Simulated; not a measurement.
# TaW(001) (Cmmm bulk, slab 14 Å thick): simulated STM

The task: relax TaW(001) (Cmmm bulk, slab 14 Å thick) and compute the vacuum tail of its states by energy, as an STM tip samples it.

Program: an electronic-structure code. Level of theory: DFT PBE, scalar-relativistic, plane waves, PAW. These are calculated values, not measurements.

## (1) Starting point

It takes space group Cmmm (No. 65, orthorhombic). The conventional cell has a = 3.228 Å, b = 4.614 Å, c = 30.564 Å, α = 90.00°, β = 90.00°, γ = 90.00°. W (site symmetry mm2) has 2 Ta at 2.78 Å and 4 W at 2.82 Å as nearest neighbours. Ta (site symmetry mm2) has 4 W at 2.78 Å and 4 Ta at 2.82 Å as nearest neighbours. W (site symmetry mm2) is surrounded by 4 Ta at 2.78 Å and 4 W at 2.82 Å. Ta (site symmetry mmm) is surrounded by 4 W at 2.78 Å and 4 Ta at 2.82 Å.

Coordinates:

```xyz
7
Lattice="2.8156 0.0000 0.0000 -0.9650 2.6451 0.0000 0.0000 0.0000 30.5642" Properties=species:S:1:pos:R:3 pbc="T T T"
W     0.9253    1.3226    8.5000
Ta    0.0000    0.0000   10.7607
W     0.9253    1.3226   13.0214
Ta    0.0000    0.0000   15.2821
W     0.9253    1.3226   17.5428
Ta    0.0000    0.0000   19.8035
W     0.9253    1.3226   22.0642
```

Slab cut from the bulk at the bulk's listed lattice constants, lower half held.

## (2) Relaxing the atoms

Contents of input.yaml:

```yaml
crystal:
  lattice:
    - [2.81563109, 0.0, 0.0]
    - [-0.96495415, 2.64511661, 0.0]
    - [0.0, 0.0, 30.5641952473]
  atoms:
    - { symbol: W, position: [0.5, 0.5, 0.2781031835] }
    - { symbol: Ta, position: [0.0, 0.0, 0.3520687925] }
    - { symbol: W, position: [0.5, 0.5, 0.4260343911] }
    - { symbol: Ta, position: [0.0, 0.0, 0.5] }
    - { symbol: W, position: [0.5, 0.5, 0.5739656089] }
    - { symbol: Ta, position: [0.0, 0.0, 0.6479312075] }
    - { symbol: W, position: [0.5, 0.5, 0.7218968165] }
basis:
  ecutwfc: 420.0
  fft_grid_basis: typed
kpoints:
  mp_grid: { grid: [10, 10, 1] }
hamiltonian:
  xc: pbe
  pseudopotentials: { kind: paw }
scf:
  occupations: { method: gaussian, width: 0.1 }
output:
  forces: true
  eigenvalues: true
efield:
  axis: 3
  dipole_correction: true
  ramp_width: 0.04
relax:
  adjacent_minimum: "off"
  f_tol: 0.04
  max_steps: 40
  constraints: [{ sites: [0, 1, 2] }]
```

Run with:

```
$ dft run input.yaml --threads 1 --pin off --max-ram 2211MiB --backend cpu --events-out ev --progress --plain --runs-dir out
```

The program printed:

```text
Warning: RAYON_NUM_THREADS=1 ignored (pool sized by the plan → 1); use --threads N
Engine: dft, aarch64-unknown-linux-gnu
Pseudopotentials: kind: paw
Pseudopotential: W, paw, valence charge 14, recommended cutoff 420 eV (normal), W.paw
Pseudopotential: Ta, paw, valence charge 13, recommended cutoff 420 eV (normal), Ta.paw
Functional definition: PBE
  parameter kappa = 0.804
  parameter beta = 0.06672455060314922
  exchange = pbe_x(kappa = kappa, mu = beta*pi^2/3)
  correlation = pbe_c(beta = beta)
Crystal: 7 atoms, lattice volume = 227.632 Å³
Basis set: ecut = 420 eV, 4449 PW (Γ), exchange–correlation on 40×40×432 points (8 copies of the dense FFT grid, shifted against one another)
Bands: 57, of which v1, the nominal top of the filled ones, is band 48 counted from 1 (47 counted from 0)
Symmetry: 4 space group operations
k-points: 31 of 100
Non-local potential: W, projectors of the file, l = 0: 3, l = 1: 2, l = 2: 2, l = 3: 1
Non-local potential: Ta, projectors of the file, l = 0: 3, l = 1: 2, l = 2: 2, l = 3: 1
PAW form: soft (Blöchl's): semilocal exchange-correlation on the pseudo side does not see the compensation charge
PAW one-centre angular grid: W, 590 points (default); XC on 64 Gauss nodes
PAW one-centre angular grid: Ta, 590 points (default); XC on 64 Gauss nodes
Initial density: superposition of atomic densities (neutral atoms: chi_scale 0, normalization atom), corrected by the library's trained network
Initial wavefunctions: pseudopotential atomic-orbital guess
Functional: x = pbe(κ = 0.804, μ = 0.2195149727645171), c = pbe(β = 0.06672455060314922)
SCF iter   1: F=—  HF=-71333.655122 eV  |F-HF|=—  |Δ(HF+E_count)|=         —  Δρ=1.11e-2  dr2=7.46e0  ethr=1.77e-3  p=0.000 e·Å  D=3.78e-14 V/Å  ΔV_dip=-0.00 eV  dr2_dipole=6.18e-6  V_vac-E_F(+/−)=5.37/5.37 eV  ⟨swp⟩=8.5  Hψ=8307  notcnv=0
efield: sawtooth ramp at fractional position 0.9800 (placed from the atoms, in the widest stretch of the axis that holds none; the zero of the levels goes with the place), width 0.0400; the density the first Hamiltonian is built on has a dipole p = 0.000 e·Å; the dipole correction subtracts the counter field D = 3.78e-14 V/Å, which shifts the + side's vacuum level by -0.00 eV against the − side's; the planar-averaged density in the ramp window peaks in size at 7.2e-6 e/Å³
preconditioner: auto → LDOS  [metal: Δε(μ)=0.033 eV  Ē_g=4.425 eV  σ=0.100 eV  W_gap=0.18  n_scr=22 (ndim 8)  ℏωp=15.4 eV  f_vac=0.431  D(μ)=4.03/eV (n_scr^D=16)  β→1.0]
SCF iter   2: F=—  HF=-71333.585893 eV  |F-HF|=—  |Δ(HF+E_count)|=   6.92e-2  Δρ=1.00e-2  dr2=4.41e0  ethr=1.77e-3  p=0.000 e·Å  D=1.03e-5 V/Å  ΔV_dip=-0.00 eV  dr2_dipole=2.58e-5  V_vac-E_F(+/−)=4.59/4.59 eV  ⟨swp⟩=3.4  Hψ=2591  notcnv=0  defer=96
SCF iter   3: F=—  HF=-71333.477531 eV  |F-HF|=—  |Δ(HF+E_count)|=   1.08e-1  Δρ=1.01e-3  dr2=9.57e-3  ethr=1.77e-3  p=0.000 e·Å  D=1.65e-5 V/Å  ΔV_dip=-0.00 eV  dr2_dipole=1.31e-5  V_vac-E_F(+/−)=4.84/4.84 eV  ⟨swp⟩=2.4  Hψ=2014  notcnv=0  defer=95
SCF iter   4: F=—  HF=-71333.479923 eV  |F-HF|=—  |Δ(HF+E_count)|=   2.39e-3  Δρ=4.63e-4  dr2=4.09e-3  ethr=1.01e-5  p=-0.000 e·Å  D=-3.24e-6 V/Å  ΔV_dip=0.00 eV  dr2_dipole=3.27e-8  V_vac-E_F(+/−)=4.83/4.83 eV  ⟨swp⟩=3.0  Hψ=2921  notcnv=0  defer=87
SCF iter   5: F=—  HF=-71333.479701 eV  |F-HF|=—  |Δ(HF+E_count)|=   2.22e-4  Δρ=1.54e-4  dr2=2.01e-4  ethr=4.31e-6  p=0.000 e·Å  D=1.52e-6 V/Å  ΔV_dip=-0.00 eV  dr2_dipole=5.17e-9  V_vac-E_F(+/−)=4.82/4.82 eV  ⟨swp⟩=1.7  Hψ=1791  notcnv=0  defer=87
SCF iter   6: F=—  HF=-71333.479724 eV  |F-HF|=—  |Δ(HF+E_count)|=   2.33e-5  Δρ=8.46e-5  dr2=7.09e-5  ethr=2.12e-7  p=0.000 e·Å  D=7.24e-7 V/Å  ΔV_dip=-0.00 eV  dr2_dipole=1.40e-9  V_vac-E_F(+/−)=4.82/4.82 eV  ⟨swp⟩=3.1  Hψ=3308  notcnv=0  defer=87
SCF iter   7: F=-71333.479715 eV  HF=-71333.479720 eV  |F-HF|=5.30e-6  |Δ(HF+E_count)|=   4.08e-6  Δρ=2.22e-5  dr2=6.70e-6  ethr=4.21e-8  p=0.000 e·Å  D=4.00e-7 V/Å  ΔV_dip=-0.00 eV  dr2_dipole=1.87e-10  V_vac-E_F(+/−)=4.82/4.82 eV  ⟨swp⟩=15.9  Hψ=8342  notcnv=0
SCF 1 converged in 7 iterations: F = -71333.479715 eV  dr2 = 6.70e-6
relax step   1: F+E_penalty+E_count = -71333.47971491 eV  Δ(F+E_penalty+E_count) = +0.000e0 eV  max|allowed force component| = 5.916e-1 eV/Å  Δτ_max = 0.0000 Å  (7 SCF iters, dr2 threshold 4.00e-5 eV, accepted)
Initial density: handed on by an earlier stage of this run
Initial wavefunctions: those handed on with the density
SCF iter   1: F=—  HF=-71333.533345 eV  |F-HF|=—  |Δ(HF+E_count)|=         —  Δρ=1.15e-2  dr2=5.08e0  ethr=3.10e-3  p=-0.000 e·Å  D=-4.97e-7 V/Å  ΔV_dip=0.00 eV  dr2_dipole=1.26e0  V_vac-E_F(+/−)=4.83/4.83 eV  ⟨swp⟩=5.7  Hψ=4019  notcnv=1  defer=65
efield: sawtooth ramp at fractional position 0.9800 (handed on by an earlier solve), width 0.0400; the density the first Hamiltonian is built on has a dipole p = -0.000 e·Å; the dipole correction subtracts the counter field D = -4.97e-7 V/Å, which shifts the + side's vacuum level by +0.00 eV against the − side's; the planar-averaged density in the ramp window peaks in size at 4.3e-6 e/Å³
preconditioner: auto → LDOS  [metal: Δε(μ)=0.021 eV  Ē_g=4.403 eV  σ=0.100 eV  W_gap=0.12  n_scr=22 (ndim 8)  ℏωp=15.4 eV  f_vac=0.431  D(μ)=6.56/eV (n_scr^D=22)  β→1.0]
SCF iter   2: F=—  HF=-71333.487839 eV  |F-HF|=—  |Δ(HF+E_count)|=   4.55e-2  Δρ=7.64e-3  dr2=1.76e0  ethr=3.10e-3  p=0.010 e·Å  D=8.21e-3 V/Å  ΔV_dip=-0.25 eV  dr2_dipole=7.41e-1  V_vac-E_F(+/−)=4.56/4.81 eV  ⟨swp⟩=2.6  Hψ=2642  notcnv=0  defer=99
SCF iter   3: F=—  HF=-71333.417037 eV  |F-HF|=—  |Δ(HF+E_count)|=   7.08e-2  Δρ=1.71e-3  dr2=1.25e-1  ethr=1.86e-3  p=0.004 e·Å  D=3.46e-3 V/Å  ΔV_dip=-0.11 eV  dr2_dipole=7.84e-2  V_vac-E_F(+/−)=4.74/4.85 eV  ⟨swp⟩=2.3  Hψ=2356  notcnv=0  defer=101
SCF iter   4: F=—  HF=-71333.411454 eV  |F-HF|=—  |Δ(HF+E_count)|=   5.58e-3  Δρ=4.00e-4  dr2=1.08e-2  ethr=1.31e-4  p=0.005 e·Å  D=3.98e-3 V/Å  ΔV_dip=-0.12 eV  dr2_dipole=8.24e-3  V_vac-E_F(+/−)=4.72/4.84 eV  ⟨swp⟩=2.0  Hψ=2240  notcnv=0  defer=101
SCF iter   5: F=—  HF=-71333.411514 eV  |F-HF|=—  |Δ(HF+E_count)|=   6.06e-5  Δρ=2.71e-4  dr2=7.42e-4  ethr=1.14e-5  p=0.004 e·Å  D=3.42e-3 V/Å  ΔV_dip=-0.10 eV  dr2_dipole=9.97e-5  V_vac-E_F(+/−)=4.73/4.83 eV  ⟨swp⟩=2.0  Hψ=2297  notcnv=0  defer=101
SCF iter   6: F=—  HF=-71333.411366 eV  |F-HF|=—  |Δ(HF+E_count)|=   1.48e-4  Δρ=6.68e-5  dr2=1.02e-4  ethr=7.81e-7  p=0.005 e·Å  D=3.66e-3 V/Å  ΔV_dip=-0.11 eV  dr2_dipole=7.10e-5  V_vac-E_F(+/−)=4.72/4.83 eV  ⟨swp⟩=2.2  Hψ=2862  notcnv=0  defer=101
SCF iter   7: F=-71333.411360 eV  HF=-71333.411362 eV  |F-HF|=1.68e-6  |Δ(HF+E_count)|=   4.64e-6  Δρ=2.00e-5  dr2=2.63e-6  ethr=2.30e-8  p=0.005 e·Å  D=3.72e-3 V/Å  ΔV_dip=-0.11 eV  dr2_dipole=1.53e-8  V_vac-E_F(+/−)=4.72/4.83 eV  ⟨swp⟩=15.1  Hψ=9699  notcnv=0
SCF 2 converged in 7 iterations: F = -71333.411360 eV  dr2 = 2.63e-6
relax step   2: F+E_penalty+E_count = -71333.41135999 eV  Δ(F+E_penalty+E_count) = +6.835e-2 eV  max|allowed force component| = 1.421e0 eV/Å  Δτ_max = 0.1709 Å  (7 SCF iters, dr2 threshold 2.19e-5 eV, rejected (line search))
iter 1 solved again at ethr=2.92e-3 eV; its pass at ethr=3.10e-3 eV (dr2=2.78e0 eV) is discarded
SCF iter   1: F=—  HF=-71333.546874 eV  |F-HF|=—  |Δ(HF+E_count)|=         —  Δρ=7.57e-3  dr2=2.70e0  ethr=2.92e-3  p=0.005 e·Å  D=3.72e-3 V/Å  ΔV_dip=-0.11 eV  dr2_dipole=1.14e0  V_vac-E_F(+/−)=4.70/4.81 eV  ⟨swp⟩=1.0  Hψ=5423  notcnv=0  defer=94
efield: sawtooth ramp at fractional position 0.9800 (handed on by an earlier solve), width 0.0400; the density the first Hamiltonian is built on has a dipole p = 0.005 e·Å; the dipole correction subtracts the counter field D = 3.72e-3 V/Å, which shifts the + side's vacuum level by -0.11 eV against the − side's; the planar-averaged density in the ramp window peaks in size at 6.1e-7 e/Å³
preconditioner: auto → LDOS  [metal: Δε(μ)=0.028 eV  Ē_g=4.405 eV  σ=0.100 eV  W_gap=0.15  n_scr=22 (ndim 8)  ℏωp=15.4 eV  f_vac=0.431  D(μ)=4.99/eV (n_scr^D=18)  β→1.0]
SCF iter   2: F=—  HF=-71333.538518 eV  |F-HF|=—  |Δ(HF+E_count)|=   8.36e-3  Δρ=5.83e-3  dr2=1.14e0  ethr=2.84e-3  p=0.000 e·Å  D=2.74e-4 V/Å  ΔV_dip=-0.01 eV  dr2_dipole=2.46e-1  V_vac-E_F(+/−)=4.82/4.83 eV  ⟨swp⟩=2.5  Hψ=2190  notcnv=0  defer=97
SCF iter   3: F=—  HF=-71333.499383 eV  |F-HF|=—  |Δ(HF+E_count)|=   3.91e-2  Δρ=8.39e-4  dr2=8.20e-3  ethr=1.20e-3  p=0.003 e·Å  D=2.38e-3 V/Å  ΔV_dip=-0.07 eV  dr2_dipole=6.65e-4  V_vac-E_F(+/−)=4.75/4.83 eV  ⟨swp⟩=2.3  Hψ=2042  notcnv=0  defer=101
SCF iter   4: F=—  HF=-71333.495851 eV  |F-HF|=—  |Δ(HF+E_count)|=   3.53e-3  Δρ=2.64e-4  dr2=4.73e-4  ethr=8.63e-6  p=0.002 e·Å  D=1.59e-3 V/Å  ΔV_dip=-0.05 eV  dr2_dipole=8.74e-5  V_vac-E_F(+/−)=4.78/4.83 eV  ⟨swp⟩=3.0  Hψ=3388  notcnv=0  defer=99
SCF iter   5: F=—  HF=-71333.495836 eV  |F-HF|=—  |Δ(HF+E_count)|=   1.44e-5  Δρ=8.28e-5  dr2=4.51e-5  ethr=4.98e-7  p=0.002 e·Å  D=1.69e-3 V/Å  ΔV_dip=-0.05 eV  dr2_dipole=2.69e-5  V_vac-E_F(+/−)=4.78/4.83 eV  ⟨swp⟩=2.0  Hψ=2455  notcnv=0  defer=99
SCF iter   6: F=—  HF=-71333.496106 eV  |F-HF|=—  |Δ(HF+E_count)|=   2.70e-4  Δρ=1.73e-5  dr2=1.92e-6  ethr=4.74e-8  p=0.002 e·Å  D=1.60e-3 V/Å  ΔV_dip=-0.05 eV  dr2_dipole=1.97e-7  V_vac-E_F(+/−)=4.78/4.83 eV  ⟨swp⟩=2.1  Hψ=2607  notcnv=0  defer=104
SCF iter   7: F=—  HF=-71333.496106 eV  |F-HF|=—  |Δ(HF+E_count)|=   3.69e-7  Δρ=5.52e-6  dr2=2.54e-7  ethr=2.02e-9  p=0.002 e·Å  D=1.59e-3 V/Å  ΔV_dip=-0.05 eV  dr2_dipole=2.31e-8  V_vac-E_F(+/−)=4.78/4.83 eV  ⟨swp⟩=2.2  Hψ=2464  notcnv=0  defer=104
SCF iter   8: F=-71333.496106 eV  HF=-71333.496106 eV  |F-HF|=4.69e-8  |Δ(HF+E_count)|=   9.04e-8  Δρ=1.86e-6  dr2=3.86e-8  ethr=1.05e-10  p=0.002 e·Å  D=1.58e-3 V/Å  ΔV_dip=-0.05 eV  dr2_dipole=2.46e-8  V_vac-E_F(+/−)=4.78/4.83 eV  ⟨swp⟩=16.0  Hψ=9153  notcnv=0
SCF 3 converged in 8 iterations: F = -71333.496106 eV  dr2 = 3.86e-8
relax step   3: F+E_penalty+E_count = -71333.49610636 eV  Δ(F+E_penalty+E_count) = -1.639e-2 eV  max|allowed force component| = 1.319e-1 eV/Å  Δτ_max = 0.0596 Å  (8 SCF iters, accepted)
SCF iter   1: F=—  HF=-71333.497440 eV  |F-HF|=—  |Δ(HF+E_count)|=         —  Δρ=9.14e-4  dr2=9.99e-3  ethr=6.12e-4  p=0.002 e·Å  D=1.58e-3 V/Å  ΔV_dip=-0.05 eV  dr2_dipole=3.26e-6  V_vac-E_F(+/−)=4.78/4.83 eV  ⟨swp⟩=2.1  Hψ=2462  notcnv=0  defer=62
efield: sawtooth ramp at fractional position 0.9800 (handed on by an earlier solve), width 0.0400; the density the first Hamiltonian is built on has a dipole p = 0.002 e·Å; the dipole correction subtracts the counter field D = 1.58e-3 V/Å, which shifts the + side's vacuum level by -0.05 eV against the − side's; the planar-averaged density in the ramp window peaks in size at 4.0e-7 e/Å³
preconditioner: auto → LDOS  [metal: Δε(μ)=0.021 eV  Ē_g=4.389 eV  σ=0.100 eV  W_gap=0.12  n_scr=22 (ndim 8)  ℏωp=15.4 eV  f_vac=0.431  D(μ)=6.23/eV (n_scr^D=20)  β→1.0]
SCF iter   2: F=—  HF=-71333.497203 eV  |F-HF|=—  |Δ(HF+E_count)|=   2.37e-4  Δρ=4.68e-4  dr2=4.17e-3  ethr=1.05e-5  p=0.001 e·Å  D=8.18e-4 V/Å  ΔV_dip=-0.03 eV  dr2_dipole=6.10e-4  V_vac-E_F(+/−)=4.80/4.83 eV  ⟨swp⟩=2.0  Hψ=2604  notcnv=0  defer=62
SCF iter   3: F=—  HF=-71333.496959 eV  |F-HF|=—  |Δ(HF+E_count)|=   2.44e-4  Δρ=1.46e-4  dr2=2.72e-4  ethr=4.39e-6  p=0.002 e·Å  D=1.46e-3 V/Å  ΔV_dip=-0.04 eV  dr2_dipole=1.28e-4  V_vac-E_F(+/−)=4.78/4.83 eV  ⟨swp⟩=2.0  Hψ=2766  notcnv=0  defer=62
SCF iter   4: F=—  HF=-71333.496930 eV  |F-HF|=—  |Δ(HF+E_count)|=   2.91e-5  Δρ=6.67e-5  dr2=1.06e-4  ethr=2.86e-7  p=0.002 e·Å  D=1.24e-3 V/Å  ΔV_dip=-0.04 eV  dr2_dipole=5.08e-5  V_vac-E_F(+/−)=4.79/4.83 eV  ⟨swp⟩=2.9  Hψ=3098  notcnv=0  defer=62
SCF iter   5: F=—  HF=-71333.496930 eV  |F-HF|=—  |Δ(HF+E_count)|=   6.07e-7  Δρ=2.97e-5  dr2=9.89e-6  ethr=1.11e-7  p=0.002 e·Å  D=1.23e-3 V/Å  ΔV_dip=-0.04 eV  dr2_dipole=4.52e-7  V_vac-E_F(+/−)=4.79/4.83 eV  ⟨swp⟩=1.7  Hψ=1887  notcnv=0  defer=62
SCF iter   6: F=—  HF=-71333.497190 eV  |F-HF|=—  |Δ(HF+E_count)|=   2.60e-4  Δρ=1.07e-5  dr2=1.03e-6  ethr=1.04e-8  p=0.002 e·Å  D=1.26e-3 V/Å  ΔV_dip=-0.04 eV  dr2_dipole=2.45e-8  V_vac-E_F(+/−)=4.79/4.83 eV  ⟨swp⟩=2.0  Hψ=2433  notcnv=0  defer=62
SCF iter   7: F=-71333.497190 eV  HF=-71333.497190 eV  |F-HF|=3.77e-9  |Δ(HF+E_count)|=   1.82e-7  Δρ=2.36e-6  dr2=4.09e-8  ethr=1.05e-10  p=0.002 e·Å  D=1.29e-3 V/Å  ΔV_dip=-0.04 eV  dr2_dipole=6.29e-9  V_vac-E_F(+/−)=4.79/4.83 eV  ⟨swp⟩=11.9  Hψ=9886  notcnv=0
SCF 4 converged in 7 iterations: F = -71333.497190 eV  dr2 = 4.09e-8
relax step   4: F+E_penalty+E_count = -71333.49719001 eV  Δ(F+E_penalty+E_count) = -1.084e-3 eV  max|allowed force component| = 7.909e-3 eV/Å  Δτ_max = 0.0186 Å  (7 SCF iters, accepted)
SCF converged after 7 iterations
Free energy (F): -71333.497190 eV
Harris-Foulkes:  -71333.497190 eV  (|F-HF|=3.77e-9)
Internal energy: -71333.466245 eV  (E = F + TS)
E sigma→0 (E₀):  -71333.481717 eV
Entropy (-TS):   -0.030945 eV (-4.421 meV/atom)
Fermi energy:    8.328814 eV
Dipole field:    D = 0.001186 V/Å  (p = 0.001492 e·Å, saw-weighted, corrected)
Work function:   Φ+ = 4.7872 eV   Φ− = 4.8235 eV
Levels:          The Fermi level and band energies are counted from a zero that moves with the ramp; work functions are not
--- Per-component energies (eV) ---
  E_band       = -1799.929832
  E_kinetic    = 2888.006135
  E_local      = -133654.188124  (includes V_loc(G=0)·N_el)
  E_nonlocal   = 51.366429
  E_hartree    = 65657.507444
  E_xc         = -1717.793921
  E_vxc        = -1560.294350  (∫ρ·V_xc dr)
  E_paw        = -59440.666909  (= ΣΔE_a)
  E_vpaw       = -839.832323  (= ΣTr[D̂ρ^β])
  E_aug_tail   = 0.000204  (compensation charges beyond the density's cutoff)
  E_efield     = 0.000001  (sawtooth field / dipole correction)
  E_vefield    = -0.001669  (∫n·V_field dr)
  E_ewald      = 54882.302495
  E_smearing   = -0.030945  (= −TS)
  E_closure    = 0.000000  (closes the sum)
  Σ components = -71333.497190   (vs F -71333.497190, Δ=0.00e0)
--- Forces (eV/Å), atoms counted from 1 ---
  atom   1  W      0.00000000    -0.00000000     0.39797039
  atom   2  Ta     0.00000000     0.00000000    -0.59069206
  atom   3  W      0.00000000     0.00000000     0.19203628
  atom   4  Ta     0.00000000     0.00000000     0.00024682
  atom   5  W      0.00000000     0.00000000     0.00790859
  atom   6  Ta    -0.00000000     0.00000000    -0.00499305
  atom   7  W      0.00000000     0.00000000    -0.00247779
  max |Σ_I F_I| component: 8.21e-7 eV/Å
--- Band table (eV; the first three rows and the last of 31) ---
  k-point 0: bands = ["-65.3357", "-65.2871", "-65.0273", "-65.0143", "-58.7552", "-58.7420", "-58.5925", "-29.7138", "-29.6794", "-29.3706", "-29.3334", "-29.2266", "-29.1941", "-29.0175", "-28.9833", "-28.9824", "-28.9762", "-28.8090", "-28.7995", "-25.3497", "-25.3329", "-25.1717", "-24.9064", "-24.8957", "-24.7512", "-24.7107", "-24.7050", "-24.5370", "0.1023", "0.5934", "1.4329", "2.1918", "3.0574", "3.3036", "3.3816", "6.1485", "6.2801", "6.5647", "6.7544", "7.3184", "7.4242", "7.9094", "7.9900", "8.2221", "8.2631", "8.3364", "8.4070", "8.4963", "8.5553", "8.8509", "9.0771", "9.6830", "9.7106", "10.3843", "10.4442", "10.4864", "10.8154"]
  k-point 1: bands = ["-65.3312", "-65.2826", "-65.0227", "-65.0096", "-58.7483", "-58.7351", "-58.5856", "-29.7046", "-29.6700", "-29.3584", "-29.3264", "-29.2669", "-29.2350", "-29.0527", "-29.0268", "-29.0206", "-29.0178", "-28.8434", "-28.8341", "-25.3363", "-25.3221", "-25.1650", "-24.9656", "-24.9552", "-24.8099", "-24.7558", "-24.7499", "-24.5831", "0.4396", "0.9154", "1.7393", "2.4933", "3.3827", "3.6414", "3.7143", "6.2073", "6.3243", "6.5927", "6.7703", "7.1473", "7.2543", "7.7682", "7.8319", "7.8930", "8.0459", "8.1880", "8.2078", "8.5138", "8.5935", "8.7215", "9.1142", "9.2447", "9.9940", "10.2747", "10.3141", "10.7800", "10.7844"]
  k-point 2: bands = ["-65.3194", "-65.2706", "-65.0106", "-64.9975", "-58.7303", "-58.7171", "-58.5676", "-29.6806", "-29.6455", "-29.4140", "-29.3841", "-29.3240", "-29.3055", "-29.1854", "-29.1774", "-29.1020", "-29.0676", "-28.8862", "-28.8776", "-25.3046", "-25.2940", "-25.1902", "-25.1778", "-25.1349", "-25.0234", "-24.8044", "-24.7973", "-24.6360", "1.3610", "1.7662", "2.5005", "3.1927", "4.0985", "4.4447", "4.5417", "6.2758", "6.3145", "6.5442", "6.7745", "6.8409", "6.9248", "7.2497", "7.3250", "7.5006", "7.6417", "7.6737", "7.8049", "7.9044", "8.1002", "9.3147", "9.3631", "10.0213", "10.3168", "10.4173", "10.4637", "10.8246", "10.9009"]
  k-point 30: bands = ["-65.2537", "-65.2047", "-64.9438", "-64.9307", "-58.6314", "-58.6181", "-58.4688", "-29.8676", "-29.8372", "-29.6720", "-29.6638", "-29.5692", "-29.5603", "-29.5385", "-29.5217", "-29.3320", "-29.3248", "-29.1912", "-29.1720", "-25.8702", "-25.8659", "-25.6968", "-25.3695", "-25.3593", "-25.2137", "-25.1534", "-25.1433", "-24.9901", "3.4889", "3.9030", "3.9695", "3.9831", "4.2280", "4.3370", "4.4588", "4.6706", "4.7604", "5.0533", "5.8243", "6.2546", "6.7322", "7.1716", "7.6662", "8.4744", "8.5626", "9.1630", "9.6469", "10.0074", "10.3376", "10.5195", "10.6775", "10.7648", "11.3562", "12.1741", "12.3567", "13.5309", "13.7528"]
--- Relaxed structure (4 steps of the walk, 3 accepted, 0 SCFs on fresh bases) ---
  F+E_penalty+E_count = -71333.49719001 eV   max|allowed force component| = 7.909e-3 eV/Å
  atoms:
    - { symbol: W, position: [0.5, 0.5, 0.2781031835] }
    - { symbol: Ta, position: [0.0, 0.0, 0.3520687925] }
    - { symbol: W, position: [0.5, 0.5, 0.42603439109999997] }
    - { symbol: Ta, position: [0.0, 0.0, 0.5005150952876887] }
    - { symbol: W, position: [0.5, 0.5, 0.5749052103415286] }
    - { symbol: Ta, position: [0.0, 0.0, 0.6499415332990688] }
    - { symbol: W, position: [0.5, 0.5, 0.721903574542963] }
```

Run time: 3.4 min. Hardware: 1 thread of Arm Neoverse V1, shared host; peak memory 0.6 GiB.

Step by step:

```csv
step,energy from step 1 (eV/cell),largest force component (eV/Å)
1,0.0000,0.5916
2,0.0684,1.4211
3,-0.0164,0.1319
4,-0.0175,0.0079
```

Step 1 is the start. Step 2 was tried and not accepted.

The cell repeats along c, and a dipole correction in the vacuum removes the field between the copies.

Atoms 1, 2, 3 (counted from 1; the input counts from 0) are held at their places.

From the log: work function 4.79 eV (top face), 4.82 eV (bottom face).

[end of part 1 of 2]
